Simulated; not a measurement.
# TaO+ (triplet): inputs that go wrong

3 inputs are run for TaO+ (triplet) as typed; the log has to tell whether the result can be used and what must change.

Computed with an electronic-structure code, Gaussian basis. Level: the settings change from run to run.

10 further runs of the same task are left out: 2 for a known fault of the program, 3 that didn't finish, 5 set aside as unsound or not needed.

## (1) The system

The geometry is a PBE0/def2-TZVP stationary point (not a proven minimum) of the parent state, kept for this charge and spin. No spin-orbit coupling is included. Elements past krypton take def2 core potentials.

2 atoms, charge 1, spin multiplicity 3.

Atoms are counted from 1 here; the program's logs count them from 0.

Bond lengths: Ta1–O2 1.699 Å.

## (2) Try 1

in.yaml

```yaml
crystal:
  periodic: [false, false, false]
  atoms:
    - {symbol: Ta, position_ang: [0.000000, 0.000000, 0.000000]}
    - {symbol: O, position_ang: [0.000000, 0.000000, 1.698600]}
basis:
  gaussian: {orbitals: def2-SVP}
total_charge: 1
magnetization: {spin_polarized: false, initial_magnetization: 2}
correlation: {method: sc_nevpt2, electrons: all, active_space: {window: {electrons: 4, orbitals: 4}, states: [{multiplicity: 3, weights: [1, 1]}], root: 5}}
```

Launch:

```
> dft run in.yaml --threads 1 --pin off --events-out ev --progress --plain --max-ram 2393MiB
```

Log:

```text
Error: the active space averages no state 5, counted from zero
```

Run time: 0.03 s. Hardware: 1 thread of AMD EPYC 9R45, shared host.

**Diagnosis.** The run was refused. The root asked for lies beyond the states averaged. To mend it, average more states or name a lower root.

## (3) Try 2

in.yaml

```yaml
crystal:
  periodic: [false, false, false]
  atoms:
    - {symbol: Ta, position_ang: [0.000000, 0.000000, 0.000000]}
    - {symbol: O, position_ang: [0.000000, 0.000000, 1.698600]}
basis:
  gaussian: {orbitals: def2-SVP}
total_charge: 1
correlation: {active_space: {window: {electrons: 4, orbitals: 4}}}
magnetization: {spin_polarized: true, initial_magnetization: 2}
```

Launched as before.

Log:

```text
Error: invalid value for `correlation.active_space`: it starts from restricted Hartree–Fock orbitals; set hamiltonian.xc: hf without magnetization.spin_polarized
```

Run time: 0.03 s. Hardware: 1 thread of AMD EPYC 9R45, shared host.

What is wrong: The run was refused. An active space is asked on unrestricted orbitals. To mend it, drop spin_polarized: true.

## (4) Try 3

in.yaml

```yaml
crystal:
  periodic: [false, false, false]
  atoms:
    - {symbol: Ta, position_ang: [0.000000, 0.000000, 0.000000]}
    - {symbol: O, position_ang: [0.000000, 0.000000, 1.698600]}
basis:
  gaussian: {orbitals: def2-SVP}
total_charge: 1
magnetization: {spin_polarized: false, initial_magnetization: 2}
correlation: {method: sc_nevpt2, electrons: valence, active_space: {window: {electrons: 2, orbitals: 200}}}
```

Same command.

Log:

```text
Functional definition: HF
  name "HF"
  cite "Fock, Z. Phys. 61, 126 (1930) doi:10.1007/BF01340294"
  parent pbe
  exchange = exact_x
  correlation = 0
443 factors; integrals over basis functions are off by at most 7.9e-4 eV
mean field evaluation 1: about -3543.3737 eV, gradient 9.1e1 eV
mean field evaluation 2: about -3543.4662 eV, gradient 9.0e1 eV
mean field evaluation 4: about -3558.7593 eV, gradient 3.4e1 eV
mean field evaluation 8: about -3561.5478 eV, gradient 3.3e-1 eV
mean field evaluation 16: about -3561.6115 eV, gradient 8.7e-6 eV
mean field evaluation 32: about -3558.0946 eV, gradient 2.9e-6 eV
mean field evaluation 64: about -3558.0919 eV, gradient 4.1e-1 eV
mean field evaluation 96: about -3552.1019 eV, gradient 3.9e1 eV
mean field evaluation 128: about -3552.9074 eV, gradient 4.6e1 eV
mean field evaluation 160: about -3557.1043 eV, gradient 4.6e0 eV
mean field evaluation 192: about -3560.9170 eV, gradient 5.0e-1 eV
mean field evaluation 224: about -3560.9635 eV, gradient 7.9e-1 eV
mean field -3561.61147879 eV, -130.8868076987 hartree, gradient 8.7e-6 eV, S^2 2.000000; 9 other end points of the search recorded, 0 dependent functions left out
reference -3561.61147879 eV, -130.8868076987 hartree; 11, 9 occupied and 35, 37 virtual orbitals, 443 factors
Error: 2 electrons in 200 orbitals form no window around the highest filled level of the reference
```

Wall time 0.63 s (1 thread of AMD EPYC 9R45, shared host).

What is wrong: The run stopped with an error. The active window can't be built from these electrons and orbitals. To mend it, choose counts that fit the spin, the electrons and the basis.

## (5) Summary

```
try                   level                ended                                                               cause    time
  1    NEVPT2(4,4)/def2-SVP              refused                  the root asked for lies beyond the states averaged  0.03 s
  2    CASSCF(4,4)/def2-SVP              refused                   an active space is asked on unrestricted orbitals  0.03 s
  3  NEVPT2(2,200)/def2-SVP  stopped by an error  the active window can't be built from these electrons and orbitals  0.63 s
```

2 refused, 1 stopped by an error.
